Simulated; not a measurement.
# YbB2 (P6/mmm): convergence with xc grid

Aim: find how far xc grid must go before the results for YbB2 settle, at PBE. This setting moves, with any that are tied to it; all else stays.

All numbers are computed with an electronic-structure code; they aren't measurements. Logs are shortened: lines on timing, memory, paths and dates and some standing lists are left out, and cuts for length are marked.

## (1) The structure

It takes space group P6/mmm (No. 191, hexagonal). The conventional cell has a = 3.250 Å, b = 3.250 Å, c = 3.732 Å, α = 90.00°, β = 90.00°, γ = 120.00°. Around Yb (site symmetry 6/mmm) lie 12 B at 2.65 Å. Around B (site symmetry -6m2) lie 3 B at 1.88 Å.

## (2) With xc grid 1

input.yaml

```yaml
crystal:
  lattice:
    - [3.2503, 0.0, 0.0]
    - [-1.62515, 2.8148423699, 0.0]
    - [0.0, 0.0, 3.7315]
  atoms:
    - { symbol: Yb, position: [0.0, 0.0, 0.0], spin: 1.0 }
    - { symbol: B, position: [0.6666666667, 0.3333333333, 0.5] }
    - { symbol: B, position: [0.3333333333, 0.6666666667, 0.5] }
hamiltonian:
  xc: pbe
  pseudopotentials: { kind: paw }
magnetization:
  spin_polarized: true
kpoints:
  mp_grid: { grid: [8, 8, 6] }
scf:
  occupations: { method: gaussian, width: 0.1 }
output:
  forces: true
  stress: true
  eigenvalues: true
basis:
  xc_grid: 1
```

Potentials or basis: built-in PAW.

On the command line:

```sh
dft run input.yaml --threads 2 --pin off --max-ram 5632MiB --backend cpu --events-out ev --progress --plain --runs-dir out
```

What it wrote:

```text
Warning: where an SCF of this run starts from atoms to list the orders of its open shells, Yb (site 0, from 0) starts with 0.44 μB on its 4f shell and 0.44 μB on its 5d shell, in the place of the 1.00 μB that the deck gives it: its open shells can hold no more by Hund's first rule. To start from spheres of the given moment, type scf.initial_density.shell_occupations: []
Warning: RAYON_NUM_THREADS=2 ignored (pool sized by the plan → 2); use --threads N
Engine: dft, aarch64-unknown-linux-gnu
Pseudopotentials: kind: paw
Pseudopotential: Yb, paw, valence charge 24, recommended cutoff 420 eV (normal), Yb.paw
Pseudopotential: B, paw, valence charge 3, recommended cutoff 420 eV (normal), B.paw
Functional definition: PBE
  parameter kappa = 0.804
  parameter beta = 0.06672455060314922
  exchange = pbe_x(kappa = kappa, mu = beta*pi^2/3)
  correlation = pbe_c(beta = beta)
Crystal: 3 atoms, lattice volume = 34.140 Å³
Basis set: ecut = 420 eV, 709 PW (Γ)
Bands: 20, of which v1, the nominal top of the filled ones, is band 15 counted from 1 (14 counted from 0)
Symmetry: 24 space group operations
Space group: P6/mmm (ITA 191), of the structure as read, at distance tolerance 3.2e-5 Å
Magnetic group: BNS 191.233 (UNI 1463), of the structure as read, at distance tolerance 3.2e-5 Å
k-points: 40 of 384
Non-local potential: Yb, projectors of the file, l = 0: 3, l = 1: 2, l = 2: 2, l = 3: 3
Non-local potential: B, projectors of the file, l = 0: 2, l = 1: 2, l = 2: 1
PAW form: soft (Blöchl's): semilocal exchange-correlation on the pseudo side does not see the compensation charge
PAW one-centre angular grid: Yb, 590 points (default); XC on 64 Gauss nodes
PAW one-centre angular grid: B, 110 points (default); XC on 64 Gauss nodes
Initial density: superposition of atomic densities (chi_scale 0.1, normalization cell)
Starting moments: Σ|m| = 1 μB on 1 of 3 sites
Initial wavefunctions: pseudopotential atomic-orbital guess
Functional: x = pbe(κ = 0.804, μ = 0.2195149727645171), c = pbe(β = 0.06672455060314922)
SCF iter   1: F=—  HF=-14108.946256 eV  |F-HF|=—  |Δ(HF+E_count)|=         —  Δρ=6.04e-2 (↑6.04e-2 ↓3.74e-2)  dr2=4.84e0  dr2_m=8.52e-2  M=0.333 μB ∫|m|=0.334 μB  β_m=0.30  ethr=3.10e-3  ⟨swp⟩=5.6  Hψ=8054  notcnv=0
Mixer restart at iter 1: flushing history
[... 17 lines left out ...]
SCF converged after 14 iterations
Magnetization: 0.0000 μB (15.0000 up, 15.0000 down)
Absolute magnetization: 0.0000 μB (∫|ρ↑−ρ↓|, with the PAW one-centre terms)
Spin contamination: 0.0000 ħ² per cell (⟨S²⟩ above its minimum at these occupations)
Per-site moments (μB) at R_I (Å): [(9.931491855543933e-6, 1.0915677871833367), (2.876599624048267e-7, 0.7740816517253272), (2.8765996243600507e-7, 0.7740816517253272)]
Free energy (F): -14107.982694 eV
Harris-Foulkes:  -14107.982694 eV  (|F-HF|=2.91e-11)
Internal energy: -14107.965342 eV  (E = F + TS)
E sigma→0 (E₀):  -14107.974018 eV
Entropy (-TS):   -0.017351 eV (-5.784 meV/atom)
Fermi energy:    14.997595 eV
--- Per-component energies (eV) ---
  E_band       = 169.485463
  E_kinetic    = 466.765276
  E_local      = -5650.163218  (includes V_loc(G=0)·N_el)
  E_nonlocal   = 543.425102
  E_hartree    = 2482.052712
  E_xc         = -234.977754
  E_vxc        = -289.520832  (∫ρ·V_xc dr)
  E_paw        = -7495.793753  (= ΣΔE_a)
  E_vpaw       = 134.873315  (= ΣTr[D̂ρ^β])
  E_aug_tail   = -0.000003  (compensation charges beyond the density's cutoff)
  E_ewald      = -4219.273704
  E_smearing   = -0.017351  (= −TS)
  E_closure    = -0.000000  (closes the sum)
  Σ components = -14107.982694   (vs F -14107.982694, Δ=0.00e0)
--- Forces (eV/Å), atoms counted from 1 ---
  atom   1  Yb    -0.00000000    -0.00000000     0.00000000
  atom   2  B     -0.00000000     0.00000000     0.00000000
  atom   3  B     -0.00000000    -0.00000000     0.00000000
  max |Σ_I F_I| component: 2.22e-16 eV/Å
--- Stress (GPa, compression-positive) ---
       -0.529377       0.000000       0.000000
        0.000000      -0.529377       0.000000
        0.000000       0.000000       7.791001
  P = ⅓ Tr σ = 2.2441 GPa (22.441 kbar)
--- Band table (eV; the first three rows and the last of 80) ---
  k-point 0 ↑: bands = ["-35.8229", "-8.0455", "-7.6706", "-7.6706", "3.8995", "13.5254", "14.3244", "14.4459", "14.4459", "14.5537", "14.5537", "14.5998", "14.5998", "14.6798", "14.8049", "15.1643", "21.1530", "21.6802", "21.6802", "21.8246"]
  k-point 1 ↑: bands = ["-35.8214", "-8.1271", "-7.6658", "-7.6658", "4.2844", "12.1857", "14.2549", "14.2549", "14.3249", "14.5987", "14.6191", "14.6191", "14.6798", "14.9476", "14.9476", "16.6760", "20.0289", "20.0289", "21.1318", "21.1318"]
  k-point 2 ↑: bands = ["-35.8183", "-8.2839", "-7.6562", "-7.6562", "5.2311", "10.3649", "14.1487", "14.1487", "14.3261", "14.5686", "14.6643", "14.6643", "14.6799", "15.5745", "15.5745", "18.5508", "18.7556", "18.7556", "19.8227", "19.8227"]
  k-point 39 ↓: bands = ["-35.7463", "-8.4075", "-8.1576", "-8.0693", "7.6083", "8.6629", "11.7776", "14.1137", "14.3608", "14.4889", "14.6054", "14.6100", "14.6225", "14.6360", "14.6891", "14.6936", "22.0391", "23.2723", "23.5223", "24.4077"]
```

Run time: 3.3 s. Hardware: 2 threads of Arm Neoverse V2, shared host; peak memory 0.36 GiB.

What came out:

| Quantity | Value |
| --- | --- |
| Free energy | -14107.9827 eV |
| Pressure | 2.2 GPa |
| Band gap on the k mesh | none (metal or under the smearing width) |
| Net moment | 0.00 μB per cell |
| Absolute moment | 0.00 μB per cell |

## (3) With xc grid 2

Changes to input.yaml since step 2:

```diff
@@ -23,2 +23,2 @@
 basis:
-  xc_grid: 1
+  xc_grid: 2
```

Potentials or basis: built-in PAW.

On the command line:

```sh
dft run input.yaml --threads 2 --pin off --max-ram 5632MiB --backend cpu --events-out ev --progress --plain --runs-dir out
```

It took 3.4 s on 2 threads of Arm Neoverse V2, shared host; peak memory 0.36 GiB.

Results:

* Free energy: -14107.9827 eV
* Pressure: 2.2 GPa
* Band gap on the k mesh: none (metal or under the smearing width)
* Net moment: 0.00 μB per cell
* Absolute moment: 0.00 μB per cell

## (4) With xc grid 3

Changes to input.yaml since step 3:

```diff
@@ -23,2 +23,2 @@
 basis:
-  xc_grid: 2
+  xc_grid: 3
```

On the command line:

```sh
dft run input.yaml --threads 2 --pin off --max-ram 5632MiB --backend cpu --events-out ev --progress --plain --runs-dir out
```

It took 3.5 s on 2 threads of Arm Neoverse V2, shared host; peak memory 0.37 GiB.

The run converged. Its results:

| Property | Result |
| --- | --- |
| Free energy | -14107.9827 eV |
| Pressure | 2.2 GPa |
| Band gap on the k mesh | none (metal or under the smearing width) |
| Net moment | 0.00 μB per cell |
| Absolute moment | 0.00 μB per cell |

## (5) With xc grid 4

Changes to input.yaml since step 4:

```diff
@@ -23,2 +23,2 @@
 basis:
-  xc_grid: 3
+  xc_grid: 4
```

On the command line:

```sh
dft run input.yaml --threads 2 --pin off --max-ram 5632MiB --backend cpu --events-out ev --progress --plain --runs-dir out
```

It took 3.5 s on 2 threads of Arm Neoverse V2, shared host; peak memory 0.39 GiB.

The run converged. Its results:

| Quantity | Value |
| --- | --- |
| Free energy | -14107.9827 eV |
| Pressure | 2.2 GPa |
| Band gap on the k mesh | none (metal or under the smearing width) |
| Net moment | 0.00 μB per cell |
| Absolute moment | 0.00 μB per cell |

## (6) With xc grid 5

Changes to input.yaml since step 5:

```diff
@@ -23,2 +23,2 @@
 basis:
-  xc_grid: 4
+  xc_grid: 5
```

Potentials or basis: built-in PAW.

On the command line:

```sh
dft run input.yaml --threads 2 --pin off --max-ram 5632MiB --backend cpu --events-out ev --progress --plain --runs-dir out
```

Run time: 3.6 s. Hardware: 2 threads of Arm Neoverse V2, shared host; peak memory 0.42 GiB.

Results (log left out):

```
Free energy            : -14107.9827 eV
Pressure               : 2.2 GPa
Band gap on the k mesh : none (metal or under the smearing width)
Net moment             : 0.00 μB per cell
Absolute moment        : 0.00 μB per cell
```

## (7) The series at a glance

```csv
xc grid,"energy less the tightest run, at zero smearing (meV/atom)",SCF cycles,CPU time (s),peak memory (GiB)
1,0.01,14,6.2,0.36
2,0.00,14,6.3,0.36
3,0.00,14,6.5,0.37
4,0.00,14,6.5,0.39
5,0.00,14,6.7,0.42
```

Against the tightest run, the energy stays within 1 meV/atom from 1 on. The tightest run that finished is the yardstick and may itself not be fully converged.

Caveats: spin-orbit coupling is left out, which moves the levels of the heavy elements; without U or exact exchange the f levels are misplaced, which can close gaps and shift moments and volumes; the starting moments weren't kept.
